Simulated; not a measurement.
# TiAl3: two normal modes frozen in

How does the energy of TiAl3 (I4/mmm, No. 139; 4 atoms in the cell) change over two coordinates at once? A grid of runs gives the map.

Computed with an electronic-structure code (DFT PBE, scalar-relativistic, plane waves, PAW, unless a step's input says otherwise).

10 further runs of the same task are left out: 1 that didn't finish, 9 set aside as unsound or not needed. Runs told in other sessions of the task aren't counted.

### Step 1. The starting structure

It takes space group I4/mmm (No. 139, tetragonal). Conventional cell: a = 3.845 Å, b = 3.845 Å, c = 8.622 Å, α = 90.00°, β = 90.00°, γ = 90.00°. Around Ti (site symmetry 4/mmm) lie 12 Al at 2.72 to 2.89 Å. Al (site symmetry 4/mmm) has 4 Ti at 2.72 Å and 8 Al at 2.89 Å in its first shell of neighbours. Al (site symmetry -4m2) has 8 Al at 2.72 to 2.89 Å and 4 Ti at 2.89 Å in its first shell of neighbours.

Coordinates:

```cif
data_structure
_symmetry_space_group_name_H-M 'I4/mmm'
_symmetry_Int_Tables_number 139
_cell_length_a 3.8452
_cell_length_b 3.8452
_cell_length_c 8.6223
_cell_angle_alpha 90.000
_cell_angle_beta 90.000
_cell_angle_gamma 90.000
_cell_volume 127.48
loop_
_atom_site_label
_atom_site_type_symbol
_atom_site_symmetry_multiplicity
_atom_site_Wyckoff_symbol
_atom_site_fract_x
_atom_site_fract_y
_atom_site_fract_z
_atom_site_occupancy
Ti1 Ti 2 a 0.00000 0.00000 0.00000 1
Al1 Al 2 b 0.50000 0.50000 0.00000 1
Al2 Al 4 d 0.00000 0.50000 0.25000 1
```

It goes back to an entry of the Materials Project, which need not be the stable form.

It is the result of an earlier relaxation at this level (volume 15.94 Å³/atom; gap on the mesh: none (metal)).

### Step 2. Harmonic modes of this cell

File input.yaml:

```yaml
crystal:
  lattice:
    - [-1.9225789803, 1.9225789803, 4.31113511]
    - [1.9225789803, -1.9225789803, 4.31113511]
    - [1.9225789803, 1.9225789803, -4.31113511]
  atoms:
    - { symbol: Ti, position: [0.0, 0.0, 0.0] }
    - { symbol: Al, position: [0.5, 0.5, 0.0] }
    - { symbol: Al, position: [0.75, 0.25, 0.5] }
    - { symbol: Al, position: [0.25, 0.75, 0.5] }
basis:
  ecutwfc: 520.0
kpoints:
  mp_grid: { grid: [14, 14, 14] }
hamiltonian:
  xc: pbe
  pseudopotentials: { kind: paw, paw: { folder: soft_1 } }
scf:
  occupations: { method: gaussian, width: 0.15 }
output:
  eigenvalues: true
phonons:
  method: fd
  supercell: [1, 1, 1]
  amplitude: 0.02
  eigenvectors: true
  dielectric: false
```

Started as:

```console
$ dft run input.yaml --threads 2 --pin off --max-ram 4096MiB --backend cpu --events-out ev --progress --plain --runs-dir out
```

Standard output (excerpt; [...] marks lines left out):

```text
Warning: RAYON_NUM_THREADS=2 ignored (pool sized by the plan → 2); use --threads N
[...]
Pseudopotentials: kind: paw
Pseudopotential: Ti, paw, valence charge 12, recommended cutoff 420 eV (normal), <dir>
Pseudopotential: Al, paw, valence charge 3, recommended cutoff 420 eV (normal), <dir>
Functional definition: PBE
[...]
Crystal: 4 atoms, lattice volume = 63.741 Å³
Basis set: ecut = 520 eV, 1737 PW (Γ), exchange–correlation on 80×80×80 points (8 copies of the dense FFT grid, shifted against one another)
Bands: 15, of which v1, the nominal top of the filled ones, is band 11 counted from 1 (10 counted from 0)
Symmetry: 16 space group operations
k-points: 244 of 2744
[...]
SCF iter   1: F=—  HF=-4114.048533 eV  |F-HF|=—  |Δ(HF+E_count)|=         —  Δρ=2.88e-2  dr2=6.20e-1  ethr=3.10e-3  ⟨swp⟩=5.1  Hψ=18652  notcnv=0
[...]
the search or the solves at the SCF's close seem to have found levels that the self-consistency loop had missed (the run counts 2). By its estimate they hold under 1e-12 electrons; where the run keeps them, the occupations were computed again with them
[...]
Symmetry: 4 space group operations
[...]
SCF iter   6: F=-4113.776009 eV  HF=-4113.776009 eV  |F-HF|=6.82e-11  |Δ(HF+E_count)|=  4.42e-10  Δρ=4.00e-7  dr2=8.52e-11  ethr=1.00e-12  ⟨swp⟩=2.7  Hψ=23370  notcnv=0
[...]
SCF converged after 8 iterations
Free energy (F): -4113.777229 eV
[...]
E sigma→0 (E₀):  -4113.767258 eV
Entropy (-TS):   -0.019942 eV (-4.986 meV/atom)
Fermi energy:    9.464447 eV
[...]
--- Forces (eV/Å), atoms counted from 1 ---
  atom   1  Ti    -0.00000000     0.00000000     0.00000000
  atom   2  Al     0.00000000     0.00000000     0.00000000
  atom   3  Al    -0.00000000     0.00000000     0.00000000
  atom   4  Al     0.00000000    -0.00000000     0.00000000
[...]
--- Band table (eV; the first three rows and the last of 244) ---
  k-point 0: bands = ["-47.0146", "-23.3330", "-23.3330", "-23.2580", "-0.5631", "6.5995", "6.8482", "8.0872", "8.2504", "8.2504", "10.2805", "11.1712", "11.1712", "11.6841", "11.8149"]
[...]
--- Phonons: 6 displaced members + reference (amplitude 0.02 Å, Σ member SCF iterations 37) ---
  symmetry images taken by strict's conditions (phonons.symmetry_images: auto; settled by no image being taken that strict refuses)
  ASR residual: 4.752e-4 → 0.000e0 eV/Å²; symmetrization residual: 2.534e-4 eV/Å²
  largest component of a force at the reference: 5.2e-18 eV/Å
  ASR residual per site (eV/Å²): 4.75e-4 2.65e-4 5.11e-5 5.11e-5
  Γ frequencies (cm⁻¹): 0.00 0.00 0.00 195.75 219.82 219.82 252.55 319.28 331.15 331.15 342.41 342.41
  density of states and harmonic sums: on the 18×18×23 q-mesh, interpolated from the force constants of a 1×1×1 supercell (no non-analytic term)
  largest difference from the sums on the solved wave vectors: F 4.01e-1 eV, S 6.60e-4 and C_V 2.58e-4 eV/K
[...]
```

It took 4.9 min on 2 threads of Arm Neoverse N1, shared host; peak memory 1.3 GiB.

The modes, lowest first (cm⁻¹, without the LO–TO term): 1: 0, 2: 0, 3: 0, 4: 196, 5: 220, 6: 220, 7: 253, 8: 319, 9: 331, 10: 331, 11: 342, 12: 342. Three modes near zero are the rigid translations.

### Step 3. Setting up the map

The energy is mapped over two normal modes frozen in (zone-centre modes of the cell shown).

First coordinate, amplitude of mode 4 (196 cm⁻¹), largest displacement: 7 values from −0.144 Å. Second coordinate, amplitude of mode 5 (220 cm⁻¹), largest displacement: 7 values from −0.085 Å.

Nothing else is relaxed (the cell and all other modes fixed). Energies count from the relaxed high-symmetry cell. Points are written as (first, second).

Displacement patterns for an amplitude of 1 (Å):

```tsv
atom	x1	y1	z1	x2	y2	z2
Ti1	0.000	0.000	-0.543	0.723	0.000	0.000
Al2	0.000	0.000	1.000	0.717	0.000	0.000
Al3	0.000	0.000	-0.018	-1.000	0.000	0.000
Al4	0.000	0.000	-0.018	-1.000	0.000	0.000
```

Below, 8 of the grid's runs; all are launched alike.

### Step 4. Point (−0.144 Å, −0.028 Å)

File input.yaml:

```yaml
crystal:
  lattice:
    - [-1.9225789803, 1.9225789803, 4.31113511]
    - [1.9225789803, -1.9225789803, 4.31113511]
    - [1.9225789803, 1.9225789803, -4.31113511]
  atoms:
    - { symbol: Ti, position: [0.0090700682, 0.0037481046, -0.0053219635] }
    - { symbol: Al, position: [0.483299062, 0.4780207593, -0.0052783027] }
    - { symbol: Al, position: [0.7503050242, 0.2576649299, 0.5073599057] }
    - { symbol: Al, position: [0.2503050242, 0.7576649299, 0.5073599057] }
basis:
  ecutwfc: 520.0
kpoints:
  mp_grid: { grid: [14, 14, 14] }
hamiltonian:
  xc: pbe
  pseudopotentials: { kind: paw, paw: { folder: soft_1 } }
scf:
  occupations: { method: gaussian, width: 0.15 }
output:
  forces: true
  stress: true
  eigenvalues: true
```

Started as:

```console
$ dft run input.yaml --threads 2 --pin off --max-ram 4096MiB --backend cpu --events-out ev --progress --plain --runs-dir out
```

Standard output (excerpt; [...] marks lines left out):

```text
Warning: RAYON_NUM_THREADS=2 ignored (pool sized by the plan → 2); use --threads N
[...]
Pseudopotentials: kind: paw
Pseudopotential: Ti, paw, valence charge 12, recommended cutoff 420 eV (normal), <dir>
Pseudopotential: Al, paw, valence charge 3, recommended cutoff 420 eV (normal), <dir>
Functional definition: PBE
[...]
Crystal: 4 atoms, lattice volume = 63.741 Å³
Basis set: ecut = 520 eV, 1737 PW (Γ), exchange–correlation on 80×80×80 points (8 copies of the dense FFT grid, shifted against one another)
Bands: 15, of which v1, the nominal top of the filled ones, is band 11 counted from 1 (10 counted from 0)
Symmetry: 2 space group operations
Space group: Cm (ITA 8), of the structure as read, at distance tolerance 4.0e-5 Å
k-points: 744 of 2744 (time reversal used)
[...]
SCF iter   1: F=—  HF=-4113.981304 eV  |F-HF|=—  |Δ(HF+E_count)|=         —  Δρ=2.89e-2  dr2=6.14e-1  ethr=3.10e-3  ⟨swp⟩=5.1  Hψ=56826  notcnv=0
[...]
SCF iter   7: F=-4113.709661 eV  HF=-4113.709661 eV  |F-HF|=5.59e-9  |Δ(HF+E_count)|=   2.72e-8  Δρ=3.50e-6  dr2=8.38e-9  ethr=4.76e-10  ⟨swp⟩=4.6  Hψ=44813  notcnv=0
[...]
SCF converged after 7 iterations
Free energy (F): -4113.709661 eV
[...]
E sigma→0 (E₀):  -4113.699549 eV
Entropy (-TS):   -0.020224 eV (-5.056 meV/atom)
Fermi energy:    9.458623 eV
[...]
--- Forces (eV/Å), atoms counted from 1 ---
  atom   1  Ti     0.17679659     0.00000000    -0.53012916
  atom   2  Al     0.10894502     0.00000000     0.56584628
  atom   3  Al    -0.09308573     0.00000000    -0.01825396
  atom   4  Al    -0.19265740     0.00000000    -0.01745654
[...]
--- Stress (GPa, compression-positive) ---
        0.447810       0.000000       0.081349
        0.000000       0.387686       0.000000
        0.081349       0.000000       0.491933
  P = ⅓ Tr σ = 0.4425 GPa (4.425 kbar)
--- Band table (eV; the first three rows and the last of 744) ---
  k-point 0: bands = ["-47.0239", "-23.3407", "-23.3405", "-23.2694", "-0.5815", "6.5764", "6.8945", "8.1027", "8.2033", "8.2052", "10.3011", "11.2154", "11.2163", "11.6398", "11.7525"]
[...]
```

It took 98 s on 2 threads of Arm Neoverse N1, shared host; peak memory 1.2 GiB.

Energy on the map's scale: 68 meV.

### Step 5. Grid point (−0.144 Å, −0.085 Å)

File input.yaml:

```yaml
crystal:
  lattice:
    - [-1.9225789803, 1.9225789803, 4.31113511]
    - [1.9225789803, -1.9225789803, 4.31113511]
    - [1.9225789803, 1.9225789803, -4.31113511]
  atoms:
    - { symbol: Ti, position: [0.0090700682, -0.006914628, -0.0159846962] }
    - { symbol: Al, position: [0.483299062, 0.4674455026, -0.0158535595] }
    - { symbol: Al, position: [0.7503050242, 0.2724107481, 0.5221057238] }
    - { symbol: Al, position: [0.2503050242, 0.7724107481, 0.5221057238] }
basis:
  ecutwfc: 520.0
kpoints:
  mp_grid: { grid: [14, 14, 14] }
hamiltonian:
  xc: pbe
  pseudopotentials: { kind: paw, paw: { folder: soft_1 } }
scf:
  occupations: { method: gaussian, width: 0.15 }
output:
  forces: true
  stress: true
  eigenvalues: true
```

Started as:

```console
$ dft run input.yaml --threads 2 --pin off --max-ram 4096MiB --backend cpu --events-out ev --progress --plain --runs-dir out
```

Standard output (excerpt; [...] marks lines left out):

```text
[...]
SCF converged after 7 iterations
Free energy (F): -4113.653700 eV
[...]
E sigma→0 (E₀):  -4113.643681 eV
Entropy (-TS):   -0.020039 eV (-5.010 meV/atom)
Fermi energy:    9.455049 eV
[...]
--- Forces (eV/Å), atoms counted from 1 ---
  atom   1  Ti     0.53313849     0.00000000    -0.54745921
  atom   2  Al     0.32969815     0.00000000     0.59519013
  atom   3  Al    -0.28146776     0.00000000    -0.02760768
  atom   4  Al    -0.58137366     0.00000000    -0.02011693
[...]
--- Stress (GPa, compression-positive) ---
        0.868626       0.000000       0.250124
        0.000000       0.335134       0.000000
        0.250124       0.000000       1.263333
  P = ⅓ Tr σ = 0.8224 GPa (8.224 kbar)
--- Band table (eV; the first three rows and the last of 744) ---
  k-point 0: bands = ["-47.0217", "-23.3403", "-23.3384", "-23.2678", "-0.5830", "6.5713", "6.8863", "8.1116", "8.2026", "8.2200", "10.2997", "11.2077", "11.2161", "11.5634", "11.7175"]
[...]
```

It took 96 s on 2 threads of Arm Neoverse N1, shared host; peak memory 1.2 GiB.

Energy on the map's scale: 124 meV.

### Step 6. Changing settings: xc pbesol

input.yaml, as its differences from that of step 5:

```diff
@@ -15,3 +15,3 @@
 hamiltonian:
-  xc: pbe
+  xc: pbesol
   pseudopotentials: { kind: paw, paw: { folder: soft_1 } }
@@ -21,3 +21,3 @@
   forces: true
+  eigenvalues: true
   stress: true
-  eigenvalues: true
```

Started as:

```console
$ dft run input.yaml --threads 2 --pin off --max-ram 4096MiB --backend cpu --events-out ev --progress --plain --runs-dir out
```

Standard output (excerpt; [...] marks lines left out):

```text
Warning: <dir> the record states the generating functional pbe (its physics header spells it `PBE`), which answers neither for hamiltonian.xc's functional nor for the pbesol family's — results may be inconsistent (PPs are generated against a specific XC)
[...]
Warning: RAYON_NUM_THREADS=2 ignored (pool sized by the plan → 2); use --threads N
[...]
Pseudopotentials: kind: paw
Pseudopotential: Ti, paw, valence charge 12, recommended cutoff 420 eV (normal), <dir>
Pseudopotential: Al, paw, valence charge 3, recommended cutoff 420 eV (normal), <dir>
Functional definition: PBEsol
[...]
Crystal: 4 atoms, lattice volume = 63.741 Å³
Basis set: ecut = 520 eV, 1737 PW (Γ), exchange–correlation on 80×80×80 points (8 copies of the dense FFT grid, shifted against one another)
Bands: 15, of which v1, the nominal top of the filled ones, is band 11 counted from 1 (10 counted from 0)
Symmetry: 2 space group operations
Space group: Cm (ITA 8), of the structure as read, at distance tolerance 4.0e-5 Å
k-points: 744 of 2744 (time reversal used)
[...]
SCF iter   1: F=—  HF=-4049.387088 eV  |F-HF|=—  |Δ(HF+E_count)|=         —  Δρ=3.05e-2  dr2=6.71e-1  ethr=3.10e-3  ⟨swp⟩=5.2  Hψ=57164  notcnv=0
[...]
SCF iter   7: F=-4049.040612 eV  HF=-4049.040612 eV  |F-HF|=5.27e-9  |Δ(HF+E_count)|=   2.80e-8  Δρ=3.42e-6  dr2=7.36e-9  ethr=4.76e-10  ⟨swp⟩=4.5  Hψ=41837  notcnv=0
[...]
SCF converged after 7 iterations
Free energy (F): -4049.040612 eV
[...]
E sigma→0 (E₀):  -4049.030603 eV
Entropy (-TS):   -0.020018 eV (-5.004 meV/atom)
Fermi energy:    9.371309 eV
[...]
--- Forces (eV/Å), atoms counted from 1 ---
  atom   1  Ti     0.52528151     0.00000000    -0.53912967
  atom   2  Al     0.32795259     0.00000000     0.59970916
  atom   3  Al    -0.27940308     0.00000000    -0.03302620
  atom   4  Al    -0.57383615     0.00000000    -0.02754420
[...]
--- Stress (GPa, compression-positive) ---
       -1.659780       0.000000       0.248839
        0.000000      -2.187163       0.000000
        0.248839       0.000000      -1.208290
  P = ⅓ Tr σ = -1.6851 GPa (-16.851 kbar)
--- Band table (eV; the first three rows and the last of 744) ---
  k-point 0: bands = ["-46.8658", "-23.2883", "-23.2864", "-23.2149", "-0.6545", "6.4888", "6.8132", "8.0134", "8.1223", "8.1396", "10.2253", "11.1316", "11.1402", "11.4790", "11.6394"]
[...]
```

It took 94 s on 2 threads of Arm Neoverse N1, shared host; peak memory 1.2 GiB.

```tsv
run	ending	energy change	pressure (GPa)	gap (eV)	force (eV/Å)	cycles	time
step 5	converged	-	0.8	0.00	0.76	7	96 s
variant	converged	not comparable	-1.7	0.00	0.75	7	94 s
```

A change of functional puts the total energy on another scale; the pressure goes from 0.8 to -1.7 GPa. At this fixed cell a lower pressure means that this functional prefers a smaller volume than the reference.

### Step 7. Grid point (−0.048 Å, −0.085 Å)

File input.yaml:

```yaml
crystal:
  lattice:
    - [-1.9225789803, 1.9225789803, 4.31113511]
    - [1.9225789803, -1.9225789803, 4.31113511]
    - [1.9225789803, 1.9225789803, -4.31113511]
  atoms:
    - { symbol: Ti, position: [0.0030233561, -0.0129613401, -0.0159846962] }
    - { symbol: Al, position: [0.4944330207, 0.4785794612, -0.0158535595] }
    - { symbol: Al, position: [0.7501016747, 0.2722073986, 0.5221057238] }
    - { symbol: Al, position: [0.2501016747, 0.7722073986, 0.5221057238] }
basis:
  ecutwfc: 520.0
kpoints:
  mp_grid: { grid: [14, 14, 14] }
hamiltonian:
  xc: pbe
  pseudopotentials: { kind: paw, paw: { folder: soft_1 } }
scf:
  occupations: { method: gaussian, width: 0.15 }
output:
  forces: true
  stress: true
  eigenvalues: true
```

Started as:

```console
$ dft run input.yaml --threads 2 --pin off --max-ram 4096MiB --backend cpu --events-out ev --progress --plain --runs-dir out
```

Standard output (excerpt; [...] marks lines left out):

```text
[...]
SCF converged after 7 iterations
Free energy (F): -4113.710424 eV
[...]
E sigma→0 (E₀):  -4113.700543 eV
Entropy (-TS):   -0.019762 eV (-4.940 meV/atom)
Fermi energy:    9.459847 eV
[...]
--- Forces (eV/Å), atoms counted from 1 ---
  atom   1  Ti     0.52594052     0.00000000    -0.18230688
  atom   2  Al     0.29849484     0.00000000     0.19383733
  atom   3  Al    -0.36315141     0.00000000    -0.01180215
  atom   4  Al    -0.46128948     0.00000000     0.00027425
[...]
--- Stress (GPa, compression-positive) ---
        0.524301       0.000000       0.082079
        0.000000       0.017118       0.000000
        0.082079       0.000000       0.820028
  P = ⅓ Tr σ = 0.4538 GPa (4.538 kbar)
--- Band table (eV; the first three rows and the last of 744) ---
  k-point 0: bands = ["-47.0132", "-23.3334", "-23.3316", "-23.2575", "-0.5667", "6.5914", "6.8442", "8.0993", "8.2443", "8.2610", "10.2812", "11.1693", "11.1761", "11.5986", "11.7595"]
[...]
```

It took 93 s on 2 threads of Arm Neoverse N1, shared host; peak memory 1.2 GiB.

Energy on the map's scale: 67 meV.

### Step 8. Changed: n_extra_bands 4, ecutwfc left out

input.yaml, as its differences from that of step 7:

```diff
@@ -10,4 +10,2 @@
     - { symbol: Al, position: [0.2501016747, 0.7722073986, 0.5221057238] }
-basis:
-  ecutwfc: 520.0
 kpoints:
@@ -19,5 +17,6 @@
   occupations: { method: gaussian, width: 0.15 }
+  n_extra_bands: 4
 output:
   forces: true
+  eigenvalues: true
   stress: true
-  eigenvalues: true
```

Started as:

```console
$ dft run input.yaml --threads 2 --pin off --max-ram 4096MiB --backend cpu --events-out ev --progress --plain --runs-dir out
```

Standard output (excerpt; [...] marks lines left out):

```text
Warning: RAYON_NUM_THREADS=2 ignored (pool sized by the plan → 2); use --threads N
scf.n_extra_bands = 4 over 11 filled bands (N_el = 21.0): the run solves 15 bands
[...]
Pseudopotentials: kind: paw
Pseudopotential: Ti, paw, valence charge 12, recommended cutoff 420 eV (normal), <dir>
Pseudopotential: Al, paw, valence charge 3, recommended cutoff 420 eV (normal), <dir>
Functional definition: PBE
[...]
Crystal: 4 atoms, lattice volume = 63.741 Å³
Basis set: ecut = 420 eV, 1299 PW (Γ), exchange–correlation on 72×72×72 points (8 copies of the dense FFT grid, shifted against one another)
Bands: 15, of which v1, the nominal top of the filled ones, is band 11 counted from 1 (10 counted from 0)
Symmetry: 2 space group operations
Space group: Cm (ITA 8), of the structure as read, at distance tolerance 4.0e-5 Å
k-points: 744 of 2744 (time reversal used)
[...]
SCF iter   7: F=-4113.707874 eV  HF=-4113.707874 eV  |F-HF|=2.80e-9  |Δ(HF+E_count)|=   2.25e-8  Δρ=2.86e-6  dr2=5.12e-9  ethr=4.76e-10  ⟨swp⟩=3.6  Hψ=33752  notcnv=0
[...]
SCF converged after 7 iterations
Free energy (F): -4113.707874 eV
[...]
E sigma→0 (E₀):  -4113.697993 eV
Entropy (-TS):   -0.019762 eV (-4.941 meV/atom)
Fermi energy:    9.460070 eV
[...]
--- Forces (eV/Å), atoms counted from 1 ---
  atom   1  Ti     0.52581030     0.00000000    -0.18225938
  atom   2  Al     0.29848176     0.00000000     0.19384084
  atom   3  Al    -0.36308611     0.00000000    -0.01186060
  atom   4  Al    -0.46121388     0.00000000     0.00028196
[...]
--- Stress (GPa, compression-positive) ---
        0.531569       0.000000       0.081760
        0.000000       0.023801       0.000000
        0.081760       0.000000       0.828812
  P = ⅓ Tr σ = 0.4614 GPa (4.614 kbar)
--- Band table (eV; the first three rows and the last of 744) ---
  k-point 0: bands = ["-47.0125", "-23.3330", "-23.3312", "-23.2571", "-0.5665", "6.5916", "6.8445", "8.0994", "8.2445", "8.2612", "10.2813", "11.1698", "11.1766", "11.5990", "11.7597"]
[...]
```

Run time: 59 s. Hardware: 2 threads of Arm Neoverse N1, shared host; peak memory 0.98 GiB.

```tsv
run	ending	energy change	pressure (GPa)	gap (eV)	force (eV/Å)	cycles	time
step 7	converged	0	0.5	0.00	0.56	7	93 s
variant	converged	+0.6 meV/atom	0.5	0.00	0.56	7	59 s
```

Changing the cutoff moves the energy by +0.6 meV/atom. Cost: 59 s against 93 s.

(Continued in part 2 of 2.)
